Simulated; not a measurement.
# Ir2Rh3: a closer look at a trial structure, part 2 of 2

This session takes a relaxed cell of Ir2Rh3 and sets out to see whether it has a gap, which orbitals make up the states near it and how charge is shared and see how the gap depends on the functional.

DFT PBE, scalar-relativistic, plane waves, PAW.

### 3 Level of theory: LDA

input.yaml

```yaml
crystal:
  lattice:
    - [2.7352136335, 0.0, 0.0]
    - [-1.3676068167, 2.3687644914, 0.0]
    - [0.0, 0.0, 22.0276905315]
  atoms:
    - { symbol: Ir, position: [0.3333333333, 0.6666666667, 0.6497332326] }
    - { symbol: Ir, position: [0.3333333333, 0.6666666667, 0.8502667674] }
    - { symbol: Ir, position: [0.6666666667, 0.3333333333, 0.1497332326] }
    - { symbol: Ir, position: [0.6666666667, 0.3333333333, 0.3502667674] }
    - { symbol: Rh, position: [0.3333333333, 0.6666666667, 0.0503752589] }
    - { symbol: Rh, position: [0.3333333333, 0.6666666667, 0.25] }
    - { symbol: Rh, position: [0.3333333333, 0.6666666667, 0.4496247411] }
    - { symbol: Rh, position: [0.6666666667, 0.3333333333, 0.5503752589] }
    - { symbol: Rh, position: [0.6666666667, 0.3333333333, 0.75] }
    - { symbol: Rh, position: [0.6666666667, 0.3333333333, 0.9496247411] }
basis:
  ecutwfc: 420
kpoints:
  mp_grid: { grid: [18, 18, 2] }
  band_path:
    path:
      - [[0.0, 0.0, 0.0], [0.5, 0.0, 0.0], [0.33333333, 0.33333333, 0.0], [0.0, 0.0, 0.0], [0.0, 0.0, 0.5], [0.5, 0.0, 0.5], [0.33333333, 0.33333333, 0.5], [0.0, 0.0, 0.5]]
      - [[0.5, 0.0, 0.5], [0.5, 0.0, 0.0]]
      - [[0.33333333, 0.33333333, 0.5], [0.33333333, 0.33333333, 0.0]]
    npoints: 14
hamiltonian:
  xc: lda
scf:
  occupations: { method: gaussian, width: 0.1 }
  n_extra_bands: 25
output:
  forces: true
  stress: true
  eigenvalues: true
  populations: true
  dos: { projected: true, de: 0.02, nscf_kmesh: { grid: [22, 22, 3] } }
  bader: true
  write_density: true
  write_potential: true
  elf: true
  volumetric_format: npy
```

Launch:

```bash
$ dft run input.yaml --threads 1 --pin off --max-ram 2560MiB --backend cpu --events-out ev --progress --plain --runs-dir out
```

The log of the run:

```text
Warning: RAYON_NUM_THREADS=1 ignored (pool sized by the plan → 1); use --threads N
scf.n_extra_bands = 25 over 85 filled bands (N_el = 170.0): the run solves 110 bands
Engine: dft, x86_64-unknown-linux-gnu
Pseudopotentials: kind: paw
Pseudopotential: Ir, paw, valence charge 17, recommended cutoff 420 eV (normal), Ir.paw
Pseudopotential: Rh, paw, valence charge 17, recommended cutoff 420 eV (normal), Rh.paw
Functional definition: SPW92
  exchange = slater_x
  correlation = pw_c
Crystal: 10 atoms, lattice volume = 142.719 Å³
Basis set: ecut = 420 eV, 2815 PW (Γ)
Bands: 110, of which v1, the nominal top of the filled ones, is band 85 counted from 1 (84 counted from 0)
Symmetry: 24 space group operations
Space group: P63/mmc (ITA 194), of the structure as read, at distance tolerance 5.2e-5 Å
k-points: 74 of 648
Non-local potential: Ir, projectors of the file, l = 0: 3, l = 1: 2, l = 2: 2, l = 3: 1
Non-local potential: Rh, projectors of the file, l = 0: 3, l = 1: 2, l = 2: 2, l = 3: 1
PAW form: soft (Blöchl's): semilocal exchange-correlation on the pseudo side does not see the compensation charge
PAW frozen core: Ir, regenerated for the run's functional, and the local potential with it (the file was generated under x = pbe(κ = 0.804, μ = 0.2195149727645171), c = pbe(β = 0.06672455060314922))
PAW frozen core: Rh, regenerated for the run's functional, and the local potential with it (the file was generated under x = pbe(κ = 0.804, μ = 0.2195149727645171), c = pbe(β = 0.06672455060314922))
PAW one-centre angular grid: Ir, 590 points (default); XC on 64 Gauss nodes
PAW one-centre angular grid: Rh, 590 points (default); XC on 64 Gauss nodes
Initial density: superposition of atomic densities (neutral atoms: chi_scale 0, normalization atom), corrected by the library's trained network
Initial wavefunctions: pseudopotential atomic-orbital guess
Functional: x = slater, c = lda
SCF iter   1: F=—  HF=-84324.812394 eV  |F-HF|=—  |Δ(HF+E_count)|=         —  Δρ=1.41e-2  dr2=2.95e-1  ethr=1.77e-3  ⟨swp⟩=5.4  Hψ=26780  notcnv=0  defer=532
preconditioner: auto → Kerker (q_TF=auto, 2.809 Å⁻¹)  [metal: Δε(μ)=0.005 eV  Ē_g=9.081 eV  σ=0.100 eV  W_gap=0.03  n_scr=60 (ndim 8)  ℏωp=29.5 eV  f_vac=0.000  D(μ)=14.19/eV (n_scr^D=166)]
SCF iter   2: F=—  HF=-84324.791520 eV  |F-HF|=—  |Δ(HF+E_count)|=   2.09e-2  Δρ=7.03e-3  dr2=6.41e-2  ethr=1.73e-4  ⟨swp⟩=1.0  Hψ=9398  notcnv=0  defer=625
SCF iter   3: F=—  HF=-84324.782951 eV  |F-HF|=—  |Δ(HF+E_count)|=   8.57e-3  Δρ=9.91e-4  dr2=2.14e-3  ethr=3.77e-5  ⟨swp⟩=2.2  Hψ=9463  notcnv=0  defer=625
SCF iter   4: F=—  HF=-84324.782847 eV  |F-HF|=—  |Δ(HF+E_count)|=   1.03e-4  Δρ=1.69e-4  dr2=1.78e-4  ethr=1.26e-6  ⟨swp⟩=1.6  Hψ=7808  notcnv=0  defer=625
SCF iter   5: F=—  HF=-84324.782831 eV  |F-HF|=—  |Δ(HF+E_count)|=   1.66e-5  Δρ=6.18e-5  dr2=1.47e-5  ethr=1.05e-7  ⟨swp⟩=1.9  Hψ=8670  notcnv=0  defer=625
SCF iter   6: F=—  HF=-84324.782805 eV  |F-HF|=—  |Δ(HF+E_count)|=   2.60e-5  Δρ=1.33e-5  dr2=3.29e-7  ethr=8.67e-9  ⟨swp⟩=1.3  Hψ=7390  notcnv=0  defer=625
SCF iter   7: F=-84324.782805 eV  HF=-84324.782805 eV  |F-HF|=2.21e-8  |Δ(HF+E_count)|=   4.66e-9  Δρ=5.27e-6  dr2=3.13e-8  ethr=5.88e-11  ⟨swp⟩=13.3  Hψ=54013  notcnv=0
SCF 1 converged in 7 iterations: F = -84324.782805 eV  dr2 = 3.13e-8
NSCF: frozen V_eff on 129 k-points
NSCF: frozen V_eff on 104 k-points
SCF converged after 7 iterations
Free energy (F): -84324.782805 eV
Harris-Foulkes:  -84324.782805 eV  (|F-HF|=2.21e-8)
Internal energy: -84324.711146 eV  (E = F + TS)
E sigma→0 (E₀):  -84324.746975 eV
Entropy (-TS):   -0.071659 eV (-7.166 meV/atom)
Fermi energy:    22.777204 eV
--- Per-component energies (eV) ---
  E_band       = -1003.631657
  E_kinetic    = 5924.356515
  E_local      = -14012.391344  (includes V_loc(G=0)·N_el)
  E_nonlocal   = 2480.637051
  E_hartree    = 5031.798409
  E_xc         = -2385.749717
  E_vxc        = -2863.754376  (∫ρ·V_xc dr)
  E_paw        = -56595.180302  (= ΣΔE_a)
  E_vpaw       = -2596.071721  (= ΣTr[D̂ρ^β])
  E_aug_tail   = 0.004748  (compensation charges beyond the density's cutoff)
  E_ewald      = -24773.567807
  E_core_change = 5.381302  (= ΣΔE_core)
  E_smearing   = -0.071659  (= −TS)
  E_closure    = -0.000000  (closes the sum)
  Σ components = -84324.782805   (vs F -84324.782805, Δ=0.00e0)
--- Forces (eV/Å), atoms counted from 1 ---
  atom   1  Ir    -0.00000000     0.00000000    -0.01386113
  atom   2  Ir    -0.00000000     0.00000000     0.01386113
  atom   3  Ir     0.00000000    -0.00000000    -0.01386113
  atom   4  Ir     0.00000000    -0.00000000     0.01386113
  atom   5  Rh    -0.00000000     0.00000000     0.04578051
  atom   6  Rh    -0.00000000     0.00000000     0.00000000
  atom   7  Rh    -0.00000000     0.00000000    -0.04578051
  atom   8  Rh     0.00000000    -0.00000000     0.04578051
  atom   9  Rh     0.00000000    -0.00000000     0.00000000
  atom  10  Rh     0.00000000    -0.00000000    -0.04578051
  max |Σ_I F_I| component: 9.25e-18 eV/Å
--- Stress (GPa, compression-positive) ---
      -16.350082      -0.000000       0.000000
       -0.000000     -16.350082       0.000000
        0.000000       0.000000     -16.718123
  P = ⅓ Tr σ = -16.4728 GPa (-164.728 kbar)
--- Band table (eV; the first three rows and the last of 74) ---
  k-point 0: bands = ["-70.0595", "-70.0595", "-70.0595", "-70.0595", "-56.0314", "-56.0314", "-55.9786", "-55.9786", "-55.9306", "-55.9306", "-26.9002", "-26.8992", "-26.8804", "-26.8794", "-26.5514", "-26.5514", "-26.5514", "-26.5514", "-26.5510", "-26.5510", "-26.5510", "-26.5510", "-24.1065", "-24.1016", "-24.0256", "-24.0193", "-23.7815", "-23.7800", "-23.6948", "-23.6948", "-23.6948", "-23.6948", "-23.6414", "-23.6414", "-23.6414", "-23.6414", "-23.5956", "-23.5956", "-23.5956", "-23.5956", "13.1586", "13.3139", "13.7060", "13.9622", "15.8233", "15.9024", "16.0443", "16.1166", "16.5300", "16.7187", "18.9895", "19.1356", "19.1356", "19.1510", "19.2044", "19.2044", "19.2394", "19.2394", "19.2644", "19.3007", "19.3007", "19.3597", "19.5486", "19.5646", "19.5646", "19.6558", "19.6558", "19.6655", "19.6655", "19.6765", "19.7413", "19.9434", "19.9434", "20.0284", "20.0284", "20.1650", "20.1650", "20.7116", "20.7116", "21.1232", "21.1232", "21.1659", "21.1659", "21.5139", "21.6810", "21.8879", "21.8879", "21.9957", "21.9957", "22.4872", "22.4872", "22.7862", "22.7862", "22.9228", "22.9228", "22.9466", "22.9834", "22.9834", "22.9850", "22.9850", "30.5975", "32.4674", "32.5272", "35.6616", "36.3283", "36.6268", "36.8782", "36.9269", "37.0379", "37.5843"]
  k-point 1: bands = ["-70.0595", "-70.0595", "-70.0595", "-70.0595", "-56.0314", "-56.0314", "-55.9786", "-55.9786", "-55.9306", "-55.9306", "-26.8997", "-26.8997", "-26.8799", "-26.8799", "-26.5514", "-26.5514", "-26.5514", "-26.5514", "-26.5510", "-26.5510", "-26.5510", "-26.5510", "-24.1042", "-24.1042", "-24.0224", "-24.0224", "-23.7807", "-23.7807", "-23.6948", "-23.6948", "-23.6948", "-23.6948", "-23.6414", "-23.6414", "-23.6414", "-23.6414", "-23.5956", "-23.5956", "-23.5956", "-23.5956", "13.2217", "13.2217", "13.8467", "13.8467", "15.8640", "15.8640", "16.0767", "16.0767", "16.6291", "16.6291", "19.1026", "19.1026", "19.1584", "19.1584", "19.1584", "19.1584", "19.2240", "19.2240", "19.2841", "19.2841", "19.2841", "19.2841", "19.5189", "19.5189", "19.5770", "19.5770", "19.5770", "19.5770", "19.8114", "19.8114", "19.8114", "19.8114", "20.1194", "20.1194", "20.1194", "20.1194", "20.5455", "20.5455", "20.8366", "20.8366", "20.8366", "20.8366", "21.5344", "21.5344", "21.5344", "21.5344", "22.3006", "22.3006", "22.3006", "22.3006", "22.5418", "22.5418", "22.8684", "22.8684", "22.8684", "22.8684", "22.9855", "22.9855", "22.9855", "22.9855", "31.1413", "31.1413", "34.2288", "34.2288", "36.6628", "36.6628", "36.8957", "36.8957", "37.4036", "37.4036"]
  k-point 2: bands = ["-70.0584", "-70.0584", "-70.0583", "-70.0583", "-56.0296", "-56.0296", "-55.9765", "-55.9765", "-55.9291", "-55.9291", "-26.8972", "-26.8963", "-26.8781", "-26.8771", "-26.5687", "-26.5687", "-26.5685", "-26.5685", "-26.5556", "-26.5556", "-26.5551", "-26.5551", "-24.1029", "-24.0983", "-24.0239", "-24.0180", "-23.7837", "-23.7823", "-23.7092", "-23.7092", "-23.6983", "-23.6983", "-23.6540", "-23.6540", "-23.6455", "-23.6455", "-23.6097", "-23.6096", "-23.5985", "-23.5985", "13.2768", "13.4307", "13.8226", "14.0791", "15.9193", "16.0052", "16.1312", "16.2046", "16.6123", "16.8112", "18.9173", "19.0272", "19.0651", "19.0854", "19.1144", "19.1420", "19.2165", "19.2746", "19.2885", "19.3131", "19.3226", "19.3510", "19.3850", "19.5182", "19.5402", "19.6351", "19.6689", "19.7174", "19.7318", "19.8236", "19.8934", "19.9137", "19.9151", "20.0164", "20.0962", "20.1252", "20.2407", "20.6097", "20.6499", "21.0368", "21.0858", "21.0978", "21.1269", "21.2253", "21.3353", "21.8700", "21.9130", "21.9247", "21.9718", "22.0328", "22.4869", "22.6080", "22.7824", "22.9199", "22.9431", "23.0077", "23.0179", "23.4169", "23.4711", "24.1454", "30.5844", "32.4818", "32.5455", "35.7036", "36.3349", "36.8118", "37.0747", "37.0805", "37.2206", "37.7566"]
  k-point 73: bands = ["-70.0154", "-70.0154", "-70.0154", "-70.0154", "-55.9631", "-55.9631", "-55.8864", "-55.8864", "-55.8864", "-55.8864", "-26.9515", "-26.9515", "-26.9451", "-26.9451", "-26.9414", "-26.9414", "-26.9398", "-26.9398", "-26.7954", "-26.7954", "-26.7886", "-26.7886", "-24.0257", "-24.0257", "-24.0249", "-24.0249", "-24.0114", "-24.0114", "-24.0093", "-24.0093", "-23.9971", "-23.9971", "-23.9652", "-23.9652", "-23.9011", "-23.9011", "-23.8135", "-23.8135", "-23.8132", "-23.8132", "16.9140", "16.9140", "17.4358", "17.4358", "17.4360", "17.4360", "17.4888", "17.4888", "17.6575", "17.6575", "17.8154", "17.8154", "17.8216", "17.8216", "18.1029", "18.1029", "18.3271", "18.3271", "18.6904", "18.6904", "18.9620", "18.9620", "19.3229", "19.3229", "19.3577", "19.3577", "19.4514", "19.4514", "19.5222", "19.5222", "20.6623", "20.6623", "20.7481", "20.7481", "20.8783", "20.8783", "21.6642", "21.6642", "22.6545", "22.6545", "22.7485", "22.7485", "22.8057", "22.8057", "22.8591", "22.8591", "22.9652", "22.9652", "23.1011", "23.1011", "27.5498", "27.5498", "28.3566", "28.3566", "29.0377", "29.0377", "29.2172", "29.2172", "29.3450", "29.3450", "30.0203", "30.0203", "30.5076", "30.5076", "31.3859", "31.3859", "32.2809", "32.2809", "33.1713", "33.1713"]
--- Löwdin populations: 10 sites ---
  site symbol       q [e]
     0     Ir     16.7397
     1     Ir     16.7397
     2     Ir     16.7397
     3     Ir     16.7397
     4     Rh     16.9289
     5     Rh     16.9512
     6     Rh     16.9289
     7     Rh     16.9289
     8     Rh     16.9512
     9     Rh     16.9289
  spilling = 0.008372 (of n_electrons = 170.000000)
--- Bader charges: 10 sites ---
  site symbol  charge [e]  shift [e]
     0     Ir     -0.0599     0.0003
     1     Ir     -0.0599     0.0003
     2     Ir     -0.0598     0.0003
     3     Ir     -0.0598     0.0003
     4     Rh      0.0278     0.0002
     5     Rh      0.0641     0.0003
     6     Rh      0.0278     0.0002
     7     Rh      0.0278     0.0002
     8     Rh      0.0641     0.0003
     9     Rh      0.0278     0.0002
  estimated error of the sums over rays = 2.7e-4 e
```

It took 9 min on 1 thread of Intel Xeon at 2.50GHz (Skylake/Cascade Lake), shared host; peak memory 1.4 GiB.

Per atom:

```
atom  Löwdin electrons  Bader charge (e)  Bader volume (Å³)
 Ir1             16.74             -0.06               15.0
 Ir2             16.74             -0.06               15.0
 Ir3             16.74             -0.06               15.0
 Ir4             16.74             -0.06               15.0
 Rh5             16.93             +0.03               13.9
 Rh6             16.95             +0.06               13.6
 Rh7             16.93             +0.03               13.9
 Rh8             16.93             +0.03               13.9
 Rh9             16.95             +0.06               13.6
Rh10             16.93             +0.03               13.9
```

The Löwdin counts miss 1.42 of the 170 electrons, which the atomic orbitals do not span, so they are no charges.


| point | band 80 | band 81 | band 82 | band 83 | band 84 | band 85 | band 86 | band 87 |
| --- | --- | --- | --- | --- | --- | --- | --- | --- |
| Γ | -1.65 | -1.65 | -1.61 | -1.61 | -1.26 | -1.10 | -0.89 | -0.89 |
| M | 0.41 | 0.41 | 0.47 | 0.52 | 0.52 | 0.52 | 0.75 | 1.12 |
| K | -0.13 | -0.13 | -0.01 | -0.01 | 0.07 | 0.07 | 0.19 | 0.19 |
| Γ | -1.65 | -1.65 | -1.61 | -1.61 | -1.26 | -1.10 | -0.89 | -0.89 |
| A | -1.94 | -1.94 | -1.94 | -1.24 | -1.24 | -1.24 | -1.24 | -0.48 |
| L | 0.31 | 0.41 | 0.41 | 0.52 | 0.52 | 0.62 | 0.62 | 1.12 |
| H | -0.12 | -0.03 | -0.03 | 0.03 | 0.03 | 0.08 | 0.08 | 0.19 |
| A | -1.94 | -1.94 | -1.94 | -1.24 | -1.24 | -1.24 | -1.24 | -0.48 |
| L | 0.31 | 0.41 | 0.41 | 0.52 | 0.52 | 0.62 | 0.62 | 1.12 |
| M | 0.41 | 0.41 | 0.47 | 0.52 | 0.52 | 0.52 | 0.75 | 1.12 |
| H | -0.12 | -0.03 | -0.03 | 0.03 | 0.03 | 0.08 | 0.08 | 0.19 |
| K | -0.13 | -0.13 | -0.01 | -0.01 | 0.07 | 0.07 | 0.19 | 0.19 |

Counts of states by energy window (eV from the Fermi level), total and by projection:

```csv
from,to,total,Ir 6s,Ir 5d,Rh 5s,Rh 4d
-8,-7,1.77,0.77,0.39,0.33,0.23
-7,-6,7.32,0.89,3.30,0.88,2.16
-6,-5,13.24,0.38,5.82,1.17,5.70
-5,-4,13.69,0.22,4.49,0.55,8.18
-4,-3,14.87,0.24,5.31,0.39,8.64
-3,-2,16.87,0.26,5.12,0.51,10.53
-2,-1,10.39,0.16,3.10,0.30,6.48
-1,0,10.93,0.12,3.53,0.18,6.89
0,1,15.32,0.24,5.97,0.33,8.63
1,2,2.81,0.30,0.97,0.52,0.72
2,3,2.67,0.34,0.59,0.68,0.49
3,4,2.41,0.37,0.35,0.62,0.31
4,5,2.36,0.46,0.22,0.50,0.21
5,6,2.23,0.34,0.14,0.48,0.14
```

Below -8 eV lie 81 or so more states.

Density in a lattice plane of the grid's cell (edges 2.74 and 22.03 Å, at 0.333 of the third edge), which holds Ir and Rh.

Ten even steps from ' ' (0.26 e/Å³) to '@' (14.35 e/Å³):
```
      ++@@++
            
  ..        
            
      ++@@++
            
  ..        
            
      ++@@++
            
  ..        
            
      ==**==
            
  ..        
            
      ==**==
            
  ..        
            
```
Columns run along the first of these edges and rows up along the second, over one cell in 6 and 20 even steps from the bottom left corner. Atoms in the plane (fractional): Ir at (0.67, 0.15), Ir at (0.67, 0.35), Rh at (0.67, 0.55), Rh at (0.67, 0.75), Rh at (0.67, 0.95).

ELF in the same plane.

Values, 12 rows by 6 columns:
```
0.22 0.25 0.23 0.39 0.52 0.39
0.32 0.40 0.33 0.28 0.29 0.28
0.34 0.25 0.36 0.73 0.78 0.72
0.32 0.40 0.33 0.28 0.29 0.28
0.22 0.25 0.23 0.39 0.51 0.38
0.25 0.22 0.24 0.23 0.23 0.23
0.22 0.22 0.23 0.28 0.28 0.28
0.32 0.32 0.33 0.66 0.65 0.65
0.34 0.47 0.35 0.22 0.23 0.22
0.32 0.32 0.33 0.65 0.62 0.64
0.22 0.22 0.23 0.28 0.28 0.27
0.25 0.22 0.25 0.23 0.21 0.22
```
Columns run along the first of these edges and rows up along the second, over one cell in 6 and 12 even steps from the bottom left corner. Atoms in the plane (fractional): Ir at (0.67, 0.15), Ir at (0.67, 0.35), Rh at (0.67, 0.55), Rh at (0.67, 0.75), Rh at (0.67, 0.95).

Both are smooth fields of the valence electrons: close to the nuclei they are not physical.

### 4 Comparison of the levels of theory

```
level  gap (eV)  pressure (GPa)  CPU time  against the first
  PBE      0.00             0.0   8.2 min                × 1
  LDA      0.00           -16.5   8.3 min                × 1
```

All at the geometry relaxed with the first.

### 5 Outcome

What follows sums up all 2 parts.

| quantity | value |
| --- | --- |
| gap | none (metal) |
| states at the Fermi level | 14.54 per eV per cell |
| Bader charges | Ir -0.07, Rh +0.03 to +0.08 e |
| gap (LDA) | none (metal) |
| states at the Fermi level (LDA) | 14.46 per eV per cell |
| Bader charges (LDA) | Ir -0.06, Rh +0.03 to +0.06 e |

What this shows: There is no gap at this level. Of the projected weight within 0.25 eV of the Fermi level, the largest part is Rh 4d (63 %) and Ir 5d (34 %). Bader charges reach 0.1 e, so charge transfer in this metal is small. All levels find a metal. At this fixed cell LDA gives -16.5 GPa, so it would relax to a smaller volume. Spin-orbit coupling is left out, which matters for the bands of Ir.
